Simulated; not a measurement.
**InGaN2: an energy map of one atom**

Aim: for InGaN2, map the energy of atom 3 (N) over a plane.

Method: DFT PBEsol, scalar-relativistic, plane waves, PAW.

1 further run of the same task is left out (set aside as unsound or not needed). Runs told in other sessions of the task aren't counted.

### 1 The system as given

It takes space group P3m1 (No. 156, trigonal). Conventional cell: a = 3.354 Å, b = 3.354 Å, c = 5.500 Å, α = 90.00°, β = 90.00°, γ = 120.00°. In (site symmetry 3m) is surrounded by 4 N at 2.10 to 2.17 Å. Ga (site symmetry 3m) has 4 N at 1.92 to 2.02 Å in its first shell of neighbours. Around N (site symmetry 3m) lie 1 Ga at 1.92 Å and 3 In at 2.10 Å. N (site symmetry 3m) has 3 Ga at 2.02 Å and 1 In at 2.17 Å in its first shell of neighbours.

Coordinates:

```cif
data_structure
_symmetry_space_group_name_H-M 'P3m1'
_symmetry_Int_Tables_number 156
_cell_length_a 3.3536
_cell_length_b 3.3536
_cell_length_c 5.4997
_cell_angle_alpha 90.000
_cell_angle_beta 90.000
_cell_angle_gamma 120.000
_cell_volume 53.57
loop_
_atom_site_label
_atom_site_type_symbol
_atom_site_symmetry_multiplicity
_atom_site_Wyckoff_symbol
_atom_site_fract_x
_atom_site_fract_y
_atom_site_fract_z
_atom_site_occupancy
In1 In 1 a 0.00000 0.00000 0.99711 1
Ga1 Ga 1 c 0.66667 0.33333 0.49592 1
N1 N 1 c 0.66667 0.33333 0.14601 1
N2 N 1 a 0.00000 0.00000 0.60256 1
```

It goes back to an entry of the Materials Project, which need not be the stable form.

This cell was relaxed beforehand with the same method: volume 13.39 Å³/atom, gap on the mesh 0.31 eV.

### 2 The reference cell

The reference gives a free energy of -10026.4223 eV, pressure 0.00 GPa, largest force 0.001 eV/Å and gap on the mesh 0.31 eV. It was computed beforehand with the settings of the runs below.

### 3 Setting up an energy map of one atom

Atom 3 (N) is moved by p along (1.000, 0.000, 0.000) and q along (0.000, 0.000, 1.000) (Å), all else fixed; its images in the other cells move with it. Points alike by symmetry are run once.

### 4 Point p = -0.300, q = -0.300

input.yaml reads:

```yaml
crystal:
  lattice:
    - [3.3535558108, 0.0, 0.0]
    - [-1.6767779054, 2.9042645252, 0.0]
    - [0.0, 0.0, 5.4997131245]
  atoms:
    - { symbol: In, position: [0.0, 0.0, 0.9971100055] }
    - { symbol: Ga, position: [0.6666666667, 0.3333333333, 0.4959163612] }
    - { symbol: "N", position: [0.5772093811, 0.3333333333, 0.091460582] }
    - { symbol: "N", position: [0.0, 0.0, 0.6025637517] }
basis:
  ecutwfc: 420
kpoints:
  mp_grid: { grid: [12, 12, 6] }
hamiltonian:
  xc: pbesol
scf:
  occupations: { method: gaussian, width: 0.03 }
output:
  forces: true
  stress: true
  eigenvalues: true
```

Started as:

```sh
$ dft run input.yaml --threads 2 --pin off --max-ram 5120MiB --backend cpu --events-out ev --progress --plain --runs-dir out
```

Output (excerpt; [...] marks lines left out):

```text
Warning: RAYON_NUM_THREADS=2 ignored (pool sized by the plan → 2); use --threads N
[...]
Pseudopotentials: kind: paw
Pseudopotential: In, paw, valence charge 13, recommended cutoff 420 eV (normal), In.paw
Pseudopotential: Ga, paw, valence charge 13, recommended cutoff 420 eV (normal), Ga.paw
Pseudopotential: N, paw, valence charge 5, recommended cutoff 420 eV (normal), N.paw
Functional definition: PBEsol
[...]
Crystal: 4 atoms, lattice volume = 53.565 Å³
Basis set: ecut = 420 eV, 1087 PW (Γ), exchange–correlation on 48×48×80 points (8 copies of the dense FFT grid, shifted against one another)
Bands: 22, of which v1, the nominal top of the filled ones, is band 18 counted from 1 (17 counted from 0)
Symmetry: 1 space group operations
Space group: P1 (ITA 1), of the structure as read, at distance tolerance 3.8e-5 Å
k-points: 436 of 864 (time reversal used)
[...]
SCF iter   1: F=—  HF=-10024.799442 eV  |F-HF|=—  |Δ(HF+E_count)|=         —  Δρ=1.32e-2  dr2=9.61e-2  ethr=1.77e-3  ⟨swp⟩=6.0  Hψ=42416  notcnv=0
[...]
SCF iter   8: F=-10024.774153 eV  HF=-10024.774153 eV  |F-HF|=8.64e-9  |Δ(HF+E_count)|=   1.21e-8  Δρ=5.72e-6  dr2=2.11e-8  ethr=2.78e-10  ⟨swp⟩=4.5  Hψ=34042  notcnv=0
[...]
SCF converged after 8 iterations
Free energy (F): -10024.774153 eV
[...]
E sigma→0 (E₀):  -10024.774153 eV
Fermi energy:    10.029890 eV
[...]
--- Forces (eV/Å), atoms counted from 1 ---
  atom   1  In    -7.15610072    -3.70250991    -2.35909258
  atom   2  Ga    -0.36520281     0.00389323    -0.76662412
  atom   3  N      7.68048571     3.74474523     4.51702746
  atom   4  N     -0.15920030    -0.04614073    -1.39130767
[...]
--- Stress (GPa, compression-positive) ---
       21.754711      23.538281       9.034105
       23.538281      15.789561       5.715606
        9.034107       5.715606      -0.888069
  P = ⅓ Tr σ = 12.2187 GPa (122.187 kbar)
--- Band table (eV; the first three rows and the last of 436) ---
  k-point 0: bands = ["-6.5324", "-5.5781", "-4.3011", "-4.2861", "-4.1496", "-4.1404", "-4.1354", "-3.9248", "-3.6488", "-3.2730", "-3.1950", "-1.6511", "3.3981", "8.3176", "8.5413", "9.4680", "9.5910", "9.9305", "10.1289", "12.8445", "16.8664", "18.3703"]
[...]
```

It took 29 s on 2 threads of Arm Neoverse V1, shared host; peak memory 0.74 GiB.

### 5 At p = -0.300, q = 0.000

Edit input.yaml of step 4 so:

```diff
@@ -8,3 +8,3 @@
     - { symbol: Ga, position: [0.6666666667, 0.3333333333, 0.4959163612] }
-    - { symbol: "N", position: [0.5772093811, 0.3333333333, 0.091460582] }
+    - { symbol: "N", position: [0.5772093811, 0.3333333333, 0.1460088817] }
     - { symbol: "N", position: [0.0, 0.0, 0.6025637517] }
```

Started as:

```sh
$ dft run input.yaml --threads 2 --pin off --max-ram 5120MiB --backend cpu --events-out ev --progress --plain --runs-dir out
```

Output (excerpt; [...] marks lines left out):

```text
[...]
SCF converged after 7 iterations
Free energy (F): -10025.798867 eV
[...]
E sigma→0 (E₀):  -10025.798867 eV
Fermi energy:    9.853179 eV
[...]
--- Forces (eV/Å), atoms counted from 1 ---
  atom   1  In    -3.92999355    -1.96248290    -1.32508941
  atom   2  Ga    -0.27433640    -0.00514425    -0.22506882
  atom   3  N      4.38903493     2.01898019     1.57553671
  atom   4  N     -0.18472380    -0.05134429    -0.02537954
[...]
--- Stress (GPa, compression-positive) ---
        6.454929      12.608637       7.752126
       12.608637       3.563500       4.572520
        7.752125       4.572520       2.284668
  P = ⅓ Tr σ = 4.1010 GPa (41.010 kbar)
--- Band table (eV; the first three rows and the last of 436) ---
  k-point 0: bands = ["-5.9907", "-5.4623", "-4.0980", "-4.0824", "-4.0637", "-3.9246", "-3.9007", "-3.7988", "-3.6669", "-3.4101", "-3.3523", "-1.9414", "3.0073", "8.2756", "8.5494", "9.2922", "9.6677", "9.7301", "9.9762", "13.0161", "16.8253", "18.5572"]
[...]
```

It took 28 s on 2 threads of Arm Neoverse V1, shared host; peak memory 0.74 GiB.

### 6 At p = -0.300, q = 0.300

Edit input.yaml of step 5 so:

```diff
@@ -8,3 +8,3 @@
     - { symbol: Ga, position: [0.6666666667, 0.3333333333, 0.4959163612] }
-    - { symbol: "N", position: [0.5772093811, 0.3333333333, 0.1460088817] }
+    - { symbol: "N", position: [0.5772093811, 0.3333333333, 0.2005571814] }
     - { symbol: "N", position: [0.0, 0.0, 0.6025637517] }
```

Started as:

```sh
$ dft run input.yaml --threads 2 --pin off --max-ram 5120MiB --backend cpu --events-out ev --progress --plain --runs-dir out
```

Output (excerpt; [...] marks lines left out):

```text
[...]
SCF converged after 7 iterations
Free energy (F): -10025.082202 eV
[...]
E sigma→0 (E₀):  -10025.082200 eV
Entropy (-TS):   -0.000003 eV (-0.001 meV/atom)
Fermi energy:    9.844786 eV
[...]
--- Forces (eV/Å), atoms counted from 1 ---
  atom   1  In    -1.53228591    -0.78127769     0.65028092
  atom   2  Ga     0.95089384    -0.01296411     5.96581922
  atom   3  N      0.81302442     0.85008321    -8.00330991
  atom   4  N     -0.23165913    -0.05583510     1.38712904
[...]
--- Stress (GPa, compression-positive) ---
       -1.475920       5.193985       8.861856
        5.193985      -3.503627       2.191309
        8.861857       2.191309      27.672139
  P = ⅓ Tr σ = 7.5642 GPa (75.642 kbar)
--- Band table (eV; the first three rows and the last of 436) ---
  k-point 0: bands = ["-6.2193", "-5.4112", "-4.1539", "-3.9785", "-3.9031", "-3.8870", "-3.8395", "-3.7955", "-3.7650", "-3.6327", "-3.6025", "-1.9330", "2.5401", "8.1415", "8.4641", "8.7723", "9.6809", "9.7963", "9.8931", "13.3224", "16.4131", "18.7342"]
[...]
```

Run time: 25 s. Hardware: 2 threads of Arm Neoverse V1, shared host; peak memory 0.74 GiB.

### 7 Point p = 0.000, q = -0.300

Edit input.yaml of step 6 so:

```diff
@@ -8,3 +8,3 @@
     - { symbol: Ga, position: [0.6666666667, 0.3333333333, 0.4959163612] }
-    - { symbol: "N", position: [0.5772093811, 0.3333333333, 0.2005571814] }
+    - { symbol: "N", position: [0.6666666667, 0.3333333333, 0.091460582] }
     - { symbol: "N", position: [0.0, 0.0, 0.6025637517] }
```

Started as:

```sh
$ dft run input.yaml --threads 2 --pin off --max-ram 5120MiB --backend cpu --events-out ev --progress --plain --runs-dir out
```

Output (excerpt; [...] marks lines left out):

```text
Warning: RAYON_NUM_THREADS=2 ignored (pool sized by the plan → 2); use --threads N
[...]
[... 5 set-up lines as earlier in the session ...]
[...]
Crystal: 4 atoms, lattice volume = 53.565 Å³
Basis set: ecut = 420 eV, 1087 PW (Γ), exchange–correlation on 48×48×80 points (8 copies of the dense FFT grid, shifted against one another)
Bands: 22, of which v1, the nominal top of the filled ones, is band 18 counted from 1 (17 counted from 0)
Symmetry: 6 space group operations
Space group: P3m1 (ITA 156), of the structure as read, at distance tolerance 3.8e-5 Å
k-points: 100 of 864 (time reversal used)
[...]
SCF iter   1: F=—  HF=-10025.884279 eV  |F-HF|=—  |Δ(HF+E_count)|=         —  Δρ=1.30e-2  dr2=9.40e-2  ethr=1.77e-3  ⟨swp⟩=6.0  Hψ=9693  notcnv=0
[...]
SCF iter   7: F=-10025.858867 eV  HF=-10025.858867 eV  |F-HF|=4.03e-9  |Δ(HF+E_count)|=   7.80e-7  Δρ=1.02e-5  dr2=5.67e-8  ethr=2.78e-10  ⟨swp⟩=3.2  Hψ=9219  notcnv=0
[...]
SCF converged after 7 iterations
Free energy (F): -10025.858867 eV
[...]
E sigma→0 (E₀):  -10025.858867 eV
Fermi energy:    9.902018 eV
[...]
--- Forces (eV/Å), atoms counted from 1 ---
  atom   1  In    -0.00000000    -0.00000000    -0.93127018
  atom   2  Ga    -0.00000000     0.00000000    -0.78371366
  atom   3  N      0.00000000    -0.00000000     3.05822278
  atom   4  N     -0.00000000    -0.00000000    -1.34316658
[...]
--- Stress (GPa, compression-positive) ---
        9.611002      -0.000000       0.000000
        0.000000       9.611002      -0.000000
        0.000000      -0.000000      -3.828552
  P = ⅓ Tr σ = 5.1312 GPa (51.312 kbar)
--- Band table (eV; the first three rows and the last of 100) ---
[... band rows left out ...]
[...]
```

Run time: 6.7 s. Hardware: 2 threads of Arm Neoverse V1, shared host; peak memory 0.43 GiB.

### 8 Point p = 0.000, q = 0.300

Edit input.yaml of step 7 so:

```diff
@@ -8,3 +8,3 @@
     - { symbol: Ga, position: [0.6666666667, 0.3333333333, 0.4959163612] }
-    - { symbol: "N", position: [0.6666666667, 0.3333333333, 0.091460582] }
+    - { symbol: "N", position: [0.6666666667, 0.3333333333, 0.2005571814] }
     - { symbol: "N", position: [0.0, 0.0, 0.6025637517] }
```

Started as:

```sh
$ dft run input.yaml --threads 2 --pin off --max-ram 5120MiB --backend cpu --events-out ev --progress --plain --runs-dir out
```

Output (excerpt; [...] marks lines left out):

```text
Warning: RAYON_NUM_THREADS=2 ignored (pool sized by the plan → 2); use --threads N
[...]
[... 5 set-up lines as earlier in the session ...]
[...]
Crystal: 4 atoms, lattice volume = 53.565 Å³
Basis set: ecut = 420 eV, 1087 PW (Γ), exchange–correlation on 48×48×80 points (8 copies of the dense FFT grid, shifted against one another)
Bands: 22, of which v1, the nominal top of the filled ones, is band 18 counted from 1 (17 counted from 0)
[... 2 set-up lines as earlier in the session ...]
k-points: 100 of 864 (time reversal used)
[...]
the search or the solves at the SCF's close seem to have found levels that the self-consistency loop had missed (the run counts 1). By its estimate they hold under 1e-12 electrons; where the run keeps them, the occupations were computed again with them
[...]
SCF converged after 7 iterations
Free energy (F): -10025.172529 eV
[...]
E sigma→0 (E₀):  -10025.172529 eV
Entropy (-TS):   -0.000000 eV (-0.000 meV/atom)
Fermi energy:    9.797803 eV
[...]
--- Forces (eV/Å), atoms counted from 1 ---
  atom   1  In     0.00000000    -0.00000000     1.47613505
  atom   2  Ga     0.00000000     0.00000000     7.36099553
  atom   3  N     -0.00000000    -0.00000000   -10.25491041
  atom   4  N      0.00000000    -0.00000000     1.41770081
[...]
--- Stress (GPa, compression-positive) ---
       -5.113310      -0.000000       0.000000
        0.000000      -5.113310      -0.000000
        0.000000      -0.000000      31.456451
  P = ⅓ Tr σ = 7.0766 GPa (70.766 kbar)
--- Band table (eV; the first three rows and the last of 100) ---
[... band rows left out ...]
[...]
```

It took 7.8 s on 2 threads of Arm Neoverse V1, shared host; peak memory 0.44 GiB.

### 9 p = -0.300, q = -0.150

Edit input.yaml of step 8 so:

```diff
@@ -8,3 +8,3 @@
     - { symbol: Ga, position: [0.6666666667, 0.3333333333, 0.4959163612] }
-    - { symbol: "N", position: [0.6666666667, 0.3333333333, 0.2005571814] }
+    - { symbol: "N", position: [0.5772093811, 0.3333333333, 0.1187347318] }
     - { symbol: "N", position: [0.0, 0.0, 0.6025637517] }
```

Started as:

```sh
$ dft run input.yaml --threads 2 --pin off --max-ram 5120MiB --backend cpu --events-out ev --progress --plain --runs-dir out
```

Output (excerpt; [...] marks lines left out):

```text
[...]
SCF converged after 7 iterations
Free energy (F): -10025.395032 eV
[...]
E sigma→0 (E₀):  -10025.395032 eV
Fermi energy:    9.916211 eV
[...]
--- Forces (eV/Å), atoms counted from 1 ---
  atom   1  In    -5.49931230    -2.78806373    -2.05748939
  atom   2  Ga    -0.37392509    -0.00072250    -0.82386436
  atom   3  N      6.04359433     2.83693681     3.59884651
  atom   4  N     -0.17038269    -0.04815590    -0.71743981
[...]
--- Stress (GPa, compression-positive) ---
       13.587636      17.838567       8.703939
       17.838567       9.328510       5.446720
        8.703943       5.446721      -0.467552
  P = ⅓ Tr σ = 7.4829 GPa (74.829 kbar)
--- Band table (eV; the first three rows and the last of 436) ---
  k-point 0: bands = ["-6.2126", "-5.5345", "-4.1989", "-4.1817", "-4.1042", "-4.0339", "-4.0244", "-3.8514", "-3.6368", "-3.3214", "-3.2604", "-1.8192", "3.2266", "8.3040", "8.5501", "9.4722", "9.6363", "9.8041", "10.0280", "12.8988", "16.9787", "18.4770"]
[...]
```

Run time: 26 s. Hardware: 2 threads of Arm Neoverse V1, shared host; peak memory 0.74 GiB.

### 10 Point p = -0.300, q = 0.150

Edit input.yaml of step 9 so:

```diff
@@ -8,3 +8,3 @@
     - { symbol: Ga, position: [0.6666666667, 0.3333333333, 0.4959163612] }
-    - { symbol: "N", position: [0.5772093811, 0.3333333333, 0.1187347318] }
+    - { symbol: "N", position: [0.5772093811, 0.3333333333, 0.1732830316] }
     - { symbol: "N", position: [0.0, 0.0, 0.6025637517] }
```

Started as:

```sh
$ dft run input.yaml --threads 2 --pin off --max-ram 5120MiB --backend cpu --events-out ev --progress --plain --runs-dir out
```

Output (excerpt; [...] marks lines left out):

```text
[...]
SCF converged after 7 iterations
Free energy (F): -10025.791669 eV
[...]
E sigma→0 (E₀):  -10025.791669 eV
Fermi energy:    9.836525 eV
[...]
--- Forces (eV/Å), atoms counted from 1 ---
  atom   1  In    -2.58697130    -1.28810619    -0.34767936
  atom   2  Ga     0.07267975    -0.00915504     1.65432074
  atom   3  N      2.71863437     1.35187056    -1.98402990
  atom   4  N     -0.20436451    -0.05460126     0.67735233
[...]
--- Stress (GPa, compression-positive) ---
        1.234956       8.326684       7.284406
        8.326684      -0.833519       3.395351
        7.284407       3.395351      10.123898
  P = ⅓ Tr σ = 3.5084 GPa (35.084 kbar)
--- Band table (eV; the first three rows and the last of 436) ---
  k-point 0: bands = ["-5.9717", "-5.3858", "-4.1167", "-3.9777", "-3.9591", "-3.8772", "-3.7987", "-3.7678", "-3.7386", "-3.5242", "-3.4698", "-1.9829", "2.7624", "8.2250", "8.5269", "9.0206", "9.6825", "9.7435", "9.9295", "13.1687", "16.5868", "18.6372"]
[...]
```

Wall time 25 s (2 threads of Arm Neoverse V1, shared host); peak memory 0.74 GiB.

### 11 Point p = -0.150, q = -0.300

Edit input.yaml of step 10 so:

```diff
@@ -8,3 +8,3 @@
     - { symbol: Ga, position: [0.6666666667, 0.3333333333, 0.4959163612] }
-    - { symbol: "N", position: [0.5772093811, 0.3333333333, 0.1732830316] }
+    - { symbol: "N", position: [0.6219380239, 0.3333333333, 0.091460582] }
     - { symbol: "N", position: [0.0, 0.0, 0.6025637517] }
```

Started as:

```sh
$ dft run input.yaml --threads 2 --pin off --max-ram 5120MiB --backend cpu --events-out ev --progress --plain --runs-dir out
```

Output (excerpt; [...] marks lines left out):

```text
Warning: RAYON_NUM_THREADS=2 ignored (pool sized by the plan → 2); use --threads N
[...]
[... 5 set-up lines as earlier in the session ...]
[...]
Crystal: 4 atoms, lattice volume = 53.565 Å³
Basis set: ecut = 420 eV, 1087 PW (Γ), exchange–correlation on 48×48×80 points (8 copies of the dense FFT grid, shifted against one another)
Bands: 22, of which v1, the nominal top of the filled ones, is band 18 counted from 1 (17 counted from 0)
[... 2 set-up lines as earlier in the session ...]
k-points: 436 of 864 (time reversal used)
[...]
SCF iter   1: F=—  HF=-10025.625640 eV  |F-HF|=—  |Δ(HF+E_count)|=         —  Δρ=1.31e-2  dr2=9.41e-2  ethr=1.77e-3  ⟨swp⟩=6.0  Hψ=42402  notcnv=0
[...]
SCF iter   7: F=-10025.600347 eV  HF=-10025.600347 eV  |F-HF|=5.95e-9  |Δ(HF+E_count)|=   7.65e-7  Δρ=1.10e-5  dr2=6.51e-8  ethr=2.78e-10  ⟨swp⟩=3.1  Hψ=39830  notcnv=0
[...]
SCF converged after 7 iterations
Free energy (F): -10025.600347 eV
[...]
E sigma→0 (E₀):  -10025.600347 eV
Fermi energy:    9.976301 eV
[...]
--- Forces (eV/Å), atoms counted from 1 ---
  atom   1  In    -3.23881514    -0.89035936    -1.26366342
  atom   2  Ga    -0.18751020     0.00048472    -0.77999720
  atom   3  N      3.50324149     0.90124198     3.39907395
  atom   4  N     -0.07690423    -0.01136491    -1.35533604
[...]
--- Stress (GPa, compression-positive) ---
       12.721797      11.002227       3.926258
       11.002227      10.986495       1.364931
        3.926260       1.364932      -3.146059
  P = ⅓ Tr σ = 6.8541 GPa (68.541 kbar)
--- Band table (eV; the first three rows and the last of 436) ---
[... band rows left out ...]
[...]
```

Run time: 26 s. Hardware: 2 threads of Arm Neoverse V1, shared host; peak memory 0.74 GiB.

### 12 Point p = -0.150, q = 0.000

Edit input.yaml of step 11 so:

```diff
@@ -8,3 +8,3 @@
     - { symbol: Ga, position: [0.6666666667, 0.3333333333, 0.4959163612] }
-    - { symbol: "N", position: [0.6219380239, 0.3333333333, 0.091460582] }
+    - { symbol: "N", position: [0.6219380239, 0.3333333333, 0.1460088817] }
     - { symbol: "N", position: [0.0, 0.0, 0.6025637517] }
```

Started as:

```sh
$ dft run input.yaml --threads 2 --pin off --max-ram 5120MiB --backend cpu --events-out ev --progress --plain --runs-dir out
```

Output (excerpt; [...] marks lines left out):

```text
Warning: RAYON_NUM_THREADS=2 ignored (pool sized by the plan → 2); use --threads N
[...]
[... 5 set-up lines as earlier in the session ...]
[...]
Crystal: 4 atoms, lattice volume = 53.565 Å³
Basis set: ecut = 420 eV, 1087 PW (Γ), exchange–correlation on 48×48×80 points (8 copies of the dense FFT grid, shifted against one another)
Bands: 22, of which v1, the nominal top of the filled ones, is band 18 counted from 1 (17 counted from 0)
[... 2 set-up lines as earlier in the session ...]
k-points: 436 of 864 (time reversal used)
[...]
SCF iter   1: F=—  HF=-10026.301405 eV  |F-HF|=—  |Δ(HF+E_count)|=         —  Δρ=1.37e-2  dr2=1.06e-1  ethr=1.77e-3  ⟨swp⟩=6.0  Hψ=42340  notcnv=0
[...]
SCF iter   7: F=-10026.273161 eV  HF=-10026.273161 eV  |F-HF|=5.95e-9  |Δ(HF+E_count)|=   2.97e-7  Δρ=8.86e-6  dr2=4.09e-8  ethr=2.78e-10  ⟨swp⟩=3.1  Hψ=40561  notcnv=0
[...]
SCF converged after 7 iterations
Free energy (F): -10026.273161 eV
[...]
E sigma→0 (E₀):  -10026.273161 eV
Fermi energy:    9.840671 eV
[...]
--- Forces (eV/Å), atoms counted from 1 ---
  atom   1  In    -1.80229032    -0.47580817    -0.31398001
  atom   2  Ga    -0.12823466    -0.00181033    -0.06092036
  atom   3  N      2.01949407     0.49033507     0.38099150
  atom   4  N     -0.08898101    -0.01271456    -0.00609012
[...]
--- Stress (GPa, compression-positive) ---
        1.682760       5.929851       3.490389
        5.929851       0.809618       1.098356
        3.490389       1.098356       0.493912
  P = ⅓ Tr σ = 0.9954 GPa (9.954 kbar)
--- Band table (eV; the first three rows and the last of 436) ---
[... band rows left out ...]
[...]
```

Wall time 27 s (2 threads of Arm Neoverse V1, shared host); peak memory 0.74 GiB.

(Part 1 of 2 ends here.)
